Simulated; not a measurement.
# Ionisation of Ga³⁺: one atom, several choices of relativity

Aim: the ionisation energy of Ga³⁺ ([Ar] 3d10) to Ga⁴⁺ ([Ar] 3d9) for each choice of relativity, and which comes nearest the tabulated value.

The numbers are computed with a radial shooting solver on a logarithmic mesh, Libxc functionals (Kohn-Sham, LDA (Slater exchange, Perdew-Wang correlation), spin-unpolarised, spherical densities), except any that are marked as measured or tabulated.

**What was measured.**

From NIST Atomic Spectra Database: ionisation energy of Ga³⁺ 63.241 ± 0.009 eV.

The results are compared with them further down.

### Step 1. The system

```
element       : gallium (Z = 31)
charge        : +3
electrons     : 28
configuration : [Ar] 3d10
ion           : Ga⁴⁺, [Ar] 3d9
choices       : non-relativistic; scalar-relativistic; Dirac, 2j+1 shares; Dirac, low j first; scalar-relativistic, finite nucleus; Dirac, 2j+1 shares, finite nucleus; Dirac, c × 1.5; Dirac, c × 3; Dirac, c × 0.85
```

In the logs a row gives level, spin channel, occupation and eigenvalue; Etot, Ekin, Encl (electron-nucleus), Eh (Hartree) and Exc are energies, all in hartree; err is the last residual, it the number of iterations.

### Step 2. non-relativistic: Ga³⁺

The run's settings:

```text
Z 31
configuration [Ar] 3d10
relativity non-relativistic
functional lda,pw
spin unpolarised
nucleus point
```

Standard output:

```text
1s      1   2.0000        -371.41910976
2s      1   2.0000         -46.42359949
2p      1   6.0000         -41.31856268
3s      1   2.0000          -6.47271808
3p      1   6.0000          -4.81520024
3d      1  10.0000          -1.95560977
Etot -1919.6984819802542
Ekin 1917.824661265593
Encl -4564.185651071793
Eh 797.7952638270407
Exc -71.13275600109537
err 8.972870673508633e-10
it 16
```

3d is the highest filled level (-53.215 eV).

Radial moments (bohr):

```
level  occupation  energy (eV)      <r>  outermost maximum (interpolated)  90 % within  nodes
   1s           2     -10106.8  0.04950                            0.0327       0.0881      0
   2s           2      -1263.3   0.2219                             0.186        0.343      1
   2p           6      -1124.3   0.1924                             0.148        0.314      0
   3s           2      -176.13   0.6639                             0.574        0.995      2
   3p           6      -131.03   0.6841                             0.571         1.05      1
   3d          10      -53.215   0.7837                             0.530         1.34      0
```

Radial density 4πr²ρ:

| r (bohr) | 4πr²ρ (e/bohr) |
| --- | --- |
| 0.00162 | 0.6085 |
| 0.00233 | 1.197 |
| 0.00331 | 2.277 |
| 0.00474 | 4.280 |
| 0.00680 | 7.744 |
| 0.00967 | 13.11 |
| 0.0139 | 20.82 |
| 0.0199 | 29.63 |
| 0.0282 | 36.22 |
| 0.0405 | 36.95 |
| 0.0580 | 32.19 |
| 0.0825 | 30.85 |
| 0.118 | 38.87 |
| 0.169 | 42.94 |
| 0.241 | 30.72 |
| 0.345 | 21.28 |
| 0.495 | 25.99 |
| 0.704 | 22.59 |
| 1.01 | 10.23 |
| 1.45 | 2.614 |
| 2.06 | 0.4017 |
| 2.95 | 0.02514 |

### Step 3. non-relativistic: Ga⁴⁺

The run's settings:

```text
Z 31
configuration [Ar] 3d9
relativity non-relativistic
functional lda,pw
spin unpolarised
nucleus point
```

Standard output:

```text
1s      1   2.0000        -372.36152105
2s      1   2.0000         -47.39048075
2p      1   6.0000         -42.28321788
3s      1   2.0000          -7.36445998
3p      1   6.0000          -5.69964691
3d      1   9.0000          -2.81254854
Etot -1917.3223049489795
Ekin 1915.4937555586662
Encl -4535.2470015693925
Eh 772.6891384652463
Exc -70.25819740349938
err 3.955365960920879e-10
it 15
```

non-relativistic gives an ionisation energy of 64.659 eV.

### Step 4. scalar-relativistic: Ga³⁺

The run's settings:

```text
Z 31
configuration [Ar] 3d10
relativity scalar-relativistic
functional lda,pw
spin unpolarised
nucleus point
c 137.035999084
```

Standard output:

```text
1s      1   2.0000        -376.49462279
2s      1   2.0000         -47.53861807
2p      1   6.0000         -41.59314219
3s      1   2.0000          -6.65909599
3p      1   6.0000          -4.86628568
3d      1  10.0000          -1.94221891
Etot -1938.9546267088745
Ekin 1971.217096654633
Encl -4641.055820594739
Eh 802.7062028586508
Exc -71.82210562741898
err 4.916177809062045e-09
it 15
```

The top filled level is 3d, -52.850 eV.

### Step 5. scalar-relativistic: Ga⁴⁺

The run's settings:

```text
Z 31
configuration [Ar] 3d9
relativity scalar-relativistic
functional lda,pw
spin unpolarised
nucleus point
c 137.035999084
```

Standard output:

```text
1s      1   2.0000        -377.43210893
2s      1   2.0000         -48.50030658
2p      1   6.0000         -42.55264595
3s      1   2.0000          -7.55043224
3p      1   6.0000          -5.74866552
3d      1   9.0000          -2.79498954
Etot -1936.594217646828
Ekin 1968.9187156830988
Encl -4612.264928056705
Eh 777.706619697434
Exc -70.95462497065577
err 4.740137715560058e-10
it 15
```

scalar-relativistic gives an ionisation energy of 64.230 eV.

### Step 6. Dirac, 2j+1 shares: Ga³⁺

The run's settings:

```text
Z 31
configuration [Ar] 3d10
relativity Dirac
functional lda,pw
spin unpolarised
j_filling average
nucleus point
c 137.035999084
```

Standard output:

```text
1s1/2   1   2.0000        -376.38844859
2s1/2   1   2.0000         -47.52098825
2p1/2   1   2.0000         -42.25896069
2p3/2   1   4.0000         -41.24453740
3s1/2   1   2.0000          -6.65736793
3p1/2   1   2.0000          -4.95520984
3p3/2   1   4.0000          -4.82155593
3d3/2   1   4.0000          -1.95242431
3d5/2   1   6.0000          -1.93504391
Etot -1939.0352245352535
Ekin 1976.822634158507
Encl -4647.095883149806
Eh 803.1257313955336
Exc -71.88770693948838
err 2.373237980460499e-09
it 15
```

3d5/2 is the highest filled level (-52.655 eV).

### Step 7. Dirac, 2j+1 shares: Ga⁴⁺

Settings, as their differences from step 6:

```diff
@@ -1,3 +1,3 @@
 Z 31
-configuration [Ar] 3d10
+configuration [Ar] 3d9
 relativity Dirac
```

Standard output:

```text
1s1/2   1   2.0000        -377.32551355
2s1/2   1   2.0000         -48.48247960
2p1/2   1   2.0000         -43.21807870
2p3/2   1   4.0000         -42.20390999
3s1/2   1   2.0000          -7.54856415
3p1/2   1   2.0000          -5.83948359
3p3/2   1   4.0000          -5.70278147
3d3/2   1   3.6000          -2.80589217
3d5/2   1   5.4000          -2.78711626
Etot -1936.6748570490113
Ekin 1974.5386582891333
Encl -4618.323907652905
Eh 778.1309932780164
Exc -71.02060096325579
err 3.9135535365981207e-10
it 15
```

Dirac, 2j+1 shares gives an ionisation energy of 64.229 eV.

### Step 8. Dirac, low j first: Ga³⁺

The run's settings:

```text
Z 31
configuration [Ar] 3d10
relativity Dirac
functional lda,pw
spin unpolarised
j_filling energy
nucleus point
c 137.035999084
```

Standard output:

```text
1s1/2   1   2.0000        -376.38844859
2s1/2   1   2.0000         -47.52098825
2p1/2   1   2.0000         -42.25896069
2p3/2   1   4.0000         -41.24453740
3s1/2   1   2.0000          -6.65736793
3p1/2   1   2.0000          -4.95520984
3p3/2   1   4.0000          -4.82155593
3d3/2   1   4.0000          -1.95242431
3d5/2   1   6.0000          -1.93504391
Etot -1939.0352245352535
Ekin 1976.822634158507
Encl -4647.095883149806
Eh 803.1257313955336
Exc -71.88770693948838
err 2.373237980460499e-09
it 15
```

3d5/2 is the highest filled level (-52.655 eV).

### Step 9. Dirac, low j first: Ga⁴⁺

Settings, as their differences from step 8:

```diff
@@ -1,3 +1,3 @@
 Z 31
-configuration [Ar] 3d10
+configuration [Ar] 3d9
 relativity Dirac
```

Standard output:

```text
1s1/2   1   2.0000        -377.32364101
2s1/2   1   2.0000         -48.48081022
2p1/2   1   2.0000         -43.21633753
2p3/2   1   4.0000         -42.20217671
3s1/2   1   2.0000          -7.54794857
3p1/2   1   2.0000          -5.83887616
3p3/2   1   4.0000          -5.70218765
3d3/2   1   4.0000          -2.80531670
3d5/2   1   5.0000          -2.78654571
Etot -1936.6823664290418
Ekin 1974.5610117133156
Encl -4618.380164929974
Eh 778.1589943800323
Exc -71.02220759241567
err 3.9209224795276844e-10
it 15
```

Δ-SCF with Dirac, low j first: 64.025 eV.

### Step 10. scalar-relativistic, finite nucleus: Ga³⁺

The run's settings:

```text
Z 31
configuration [Ar] 3d10
relativity scalar-relativistic
functional lda,pw
spin unpolarised
nucleus finite rms 3.9973 fm
c 137.035999084
```

Standard output:

```text
1s      1   2.0000        -376.49011840
2s      1   2.0000         -47.53818155
2p      1   6.0000         -41.59317807
3s      1   2.0000          -6.65902930
3p      1   6.0000          -4.86628960
3d      1  10.0000          -1.94222048
Etot -1938.9440736140775
Ekin 1971.181583087307
Encl -4641.009097931463
Eh 802.7053425988532
Exc -71.8219013687752
err 4.91439823529905e-09
it 15
```

3d is the highest filled level (-52.851 eV).

### Step 11. scalar-relativistic, finite nucleus: Ga⁴⁺

Settings, as their differences from step 10:

```diff
@@ -1,3 +1,3 @@
 Z 31
-configuration [Ar] 3d10
+configuration [Ar] 3d9
 relativity scalar-relativistic
```

Standard output:

```text
1s      1   2.0000        -377.42760537
2s      1   2.0000         -48.49987088
2p      1   6.0000         -42.55268262
3s      1   2.0000          -7.55036510
3p      1   6.0000          -5.74867008
3d      1   9.0000          -2.79499178
Etot -1936.5836626562902
Ekin 1968.8831959704924
Encl -4612.21818076292
Eh 777.7057418561902
Exc -70.95441972005236
err 4.738715100390464e-10
it 15
```

Δ-SCF with scalar-relativistic, finite nucleus: 64.230 eV.

### Step 12. Dirac, 2j+1 shares, finite nucleus: Ga³⁺

The run's settings:

```text
Z 31
configuration [Ar] 3d10
relativity Dirac
functional lda,pw
spin unpolarised
j_filling average
nucleus finite rms 3.9973 fm
c 137.035999084
```

Standard output:

```text
1s1/2   1   2.0000        -376.38394981
2s1/2   1   2.0000         -47.52055247
2p1/2   1   2.0000         -42.25899427
2p3/2   1   4.0000         -41.24457330
3s1/2   1   2.0000          -6.65730135
3p1/2   1   2.0000          -4.95521341
3p3/2   1   4.0000          -4.82155984
3d3/2   1   4.0000          -1.95242592
3d5/2   1   6.0000          -1.93504548
Etot -1939.0246629043972
Ekin 1976.7842166883186
Encl -4647.046235045877
Eh 803.1248531635865
Exc -71.88749771042464
err 2.3730500735938457e-09
it 15
```

The top filled level is 3d5/2, -52.655 eV.

### Step 13. Dirac, 2j+1 shares, finite nucleus: Ga⁴⁺

Settings, as their differences from step 12:

```diff
@@ -1,3 +1,3 @@
 Z 31
-configuration [Ar] 3d10
+configuration [Ar] 3d9
 relativity Dirac
```

Standard output:

```text
1s1/2   1   2.0000        -377.32101561
2s1/2   1   2.0000         -48.48204464
2p1/2   1   2.0000         -43.21811308
2p3/2   1   4.0000         -42.20394669
3s1/2   1   2.0000          -7.54849712
3p1/2   1   2.0000          -5.83948780
3p3/2   1   4.0000          -5.70278602
3d3/2   1   3.6000          -2.80589446
3d5/2   1   5.4000          -2.78711850
Etot -1936.664293499442
Ekin 1974.5002339633147
Encl -4618.274234040016
Eh 778.1300973096895
Exc -71.02039073242989
err 3.9150316965911716e-10
it 15
```

Dirac, 2j+1 shares, finite nucleus gives an ionisation energy of 64.229 eV.

### Step 14. Dirac, c × 1.5: Ga³⁺

The run's settings:

```text
Z 31
configuration [Ar] 3d10
relativity Dirac
functional lda,pw
spin unpolarised
j_filling average
nucleus point
c 205.554
```

Standard output:

```text
1s1/2   1   2.0000        -373.59651185
2s1/2   1   2.0000         -46.90345398
2p1/2   1   2.0000         -41.73005664
2p3/2   1   4.0000         -41.28656480
3s1/2   1   2.0000          -6.55326427
3p1/2   1   2.0000          -4.87625448
3p3/2   1   4.0000          -4.81805439
3d3/2   1   4.0000          -1.95417521
3d5/2   1   6.0000          -1.94640729
Etot -1928.1724230093364
Ekin 1943.4337364313528
Encl -4600.278945814447
Eh 800.1355008404114
Exc -71.4627144666535
err 1.9599181804750785e-09
it 16
```

3d5/2 is the highest filled level (-52.964 eV).

### Step 15. Dirac, c × 1.5: Ga⁴⁺

Settings, as their differences from step 14:

```diff
@@ -1,3 +1,3 @@
 Z 31
-configuration [Ar] 3d10
+configuration [Ar] 3d9
 relativity Dirac
```

Standard output:

```text
1s1/2   1   2.0000        -374.53655558
2s1/2   1   2.0000         -47.86795610
2p1/2   1   2.0000         -42.69226640
2p3/2   1   4.0000         -42.24888451
3s1/2   1   2.0000          -7.44478834
3p1/2   1   2.0000          -5.76064927
3p3/2   1   4.0000          -5.70108836
3d3/2   1   3.6000          -2.80958866
3d5/2   1   5.4000          -2.80119919
Etot -1925.8033093126357
Ekin 1941.1238753750106
Encl -4571.414147013176
Eh 775.0784136745089
Exc -70.59145134897855
err 8.585647707784276e-10
it 15
```

Δ-SCF with Dirac, c × 1.5: 64.467 eV.

### Step 16. Dirac, c × 3: Ga³⁺

The run's settings:

```text
Z 31
configuration [Ar] 3d10
relativity Dirac
functional lda,pw
spin unpolarised
j_filling average
nucleus point
c 411.108
```

Standard output:

```text
1s1/2   1   2.0000        -371.95891109
2s1/2   1   2.0000         -46.54241656
2p1/2   1   2.0000         -41.42049413
2p3/2   1   4.0000         -41.31069506
3s1/2   1   2.0000          -6.49263321
3p1/2   1   2.0000          -4.83029295
3p3/2   1   4.0000          -4.81591791
3d3/2   1   4.0000          -1.95524832
3d5/2   1   6.0000          -1.95329997
Etot -1921.7994558361568
Ekin 1924.1387472477068
Encl -4573.099890683627
Eh 798.3761255902189
Exc -71.2144379904558
err 4.363844648332108e-10
it 16
```

Highest occupied level: 3d5/2 at -53.152 eV.

### Step 17. Dirac, c × 3: Ga⁴⁺

Settings, as their differences from step 16:

```diff
@@ -1,3 +1,3 @@
 Z 31
-configuration [Ar] 3d10
+configuration [Ar] 3d9
 relativity Dirac
```

Standard output:

```text
1s1/2   1   2.0000        -372.90073182
2s1/2   1   2.0000         -47.50870553
2p1/2   1   2.0000         -42.38454034
2p3/2   1   4.0000         -42.27476826
3s1/2   1   2.0000          -7.38432434
3p1/2   1   2.0000          -5.71473036
3p3/2   1   4.0000          -5.70001424
3d3/2   1   3.6000          -2.81180836
3d5/2   1   5.4000          -2.80970444
Etot -1919.425050075559
Ekin 1921.8131300943714
Encl -4544.179668706185
Eh 773.2821892249174
Exc -70.34070068866286
err 3.34208344643499e-10
it 15
```

Δ-SCF with Dirac, c × 3: 64.611 eV.

### Step 18. Dirac, c × 0.85: Ga³⁺

The run's settings:

```text
Z 31
configuration [Ar] 3d10
relativity Dirac
functional lda,pw
spin unpolarised
j_filling average
nucleus point
c 116.4806
```

Standard output:

```text
1s1/2   1   2.0000        -378.36630619
2s1/2   1   2.0000         -47.95997812
2p1/2   1   2.0000         -42.63449112
2p3/2   1   4.0000         -41.21410799
3s1/2   1   2.0000          -6.73166769
3p1/2   1   2.0000          -5.01158790
3p3/2   1   4.0000          -4.82392929
3d3/2   1   4.0000          -1.95124134
3d5/2   1   6.0000          -1.92728063
Etot -1946.7290244181827
Ekin 2000.859817858431
Encl -4680.636014715012
Eh 805.2373063228845
Exc -72.19013388448626
err 2.8141031588310673e-09
it 15
```

Highest occupied level: 3d5/2 at -52.444 eV.

### Step 19. Dirac, c × 0.85: Ga⁴⁺

Settings, as their differences from step 18:

```diff
@@ -1,3 +1,3 @@
 Z 31
-configuration [Ar] 3d10
+configuration [Ar] 3d9
 relativity Dirac
```

Standard output:

```text
1s1/2   1   2.0000        -379.30129975
2s1/2   1   2.0000         -48.91936457
2p1/2   1   2.0000         -43.59144950
2p3/2   1   4.0000         -42.17142555
3s1/2   1   2.0000          -7.62260099
3p1/2   1   2.0000          -5.89574120
3p3/2   1   4.0000          -5.70387702
3d3/2   1   3.6000          -2.80333901
3d5/2   1   5.4000          -2.77744983
Etot -1944.374648316111
Ekin 1998.5934546203443
Encl -4651.928525671373
Eh 780.2863483545686
Exc -71.32592561965114
err 1.4271201204795728e-10
it 15
```

Δ-SCF with Dirac, c × 0.85: 64.066 eV.

### Step 20. Results

```csv
relativity,E(Ga³⁺) (hartree),Δ-SCF (eV),−ε(HOMO) (eV),<r> HOMO (bohr),error (eV)
non-relativistic,-1919.69848,64.659,53.215,0.7837,+1.42
scalar-relativistic,-1938.95463,64.230,52.850,0.7871,+0.99
"Dirac, 2j+1 shares",-1939.03522,64.229,52.655,0.7893,+0.99
"Dirac, low j first",-1939.03522,64.025,52.655,0.7893,+0.78
"scalar-relativistic, finite nucleus",-1938.94407,64.230,52.851,0.7871,+0.99
"Dirac, 2j+1 shares, finite nucleus",-1939.02466,64.229,52.655,0.7893,+0.99
"Dirac, c × 1.5",-1928.17242,64.467,52.964,0.7861,+1.23
"Dirac, c × 3",-1921.79946,64.611,53.152,0.7843,+1.37
"Dirac, c × 0.85",-1946.72902,64.066,52.444,0.7915,+0.82
```

In words: The NIST Atomic Spectra Database lists 63.24 eV (measured). Nearest is Dirac, low j first (+0.78 eV off), farthest non-relativistic (+1.42 eV). Runs with a scaled speed of light are not ranked. The ionisation energies span 0.63 eV, the total energies of Ga³⁺ 736 eV (scaled speeds of light included): most of the change in the total cancels in the difference. From the non-relativistic level to Dirac, 2j+1 shares, finite nucleus the 1s level goes from -10106.8 to -10241.9 eV and the ionisation energy moves by -0.43 eV. Levels marked c × scale the speed of light and are no model of nature. Spin polarisation and multiplet splitting of open shells are left out at every level.

Run times: 18 timed runs behind this needed 0.1 to 0.14 s of wall time each (median 0.13 s), on one thread (processor not recorded).
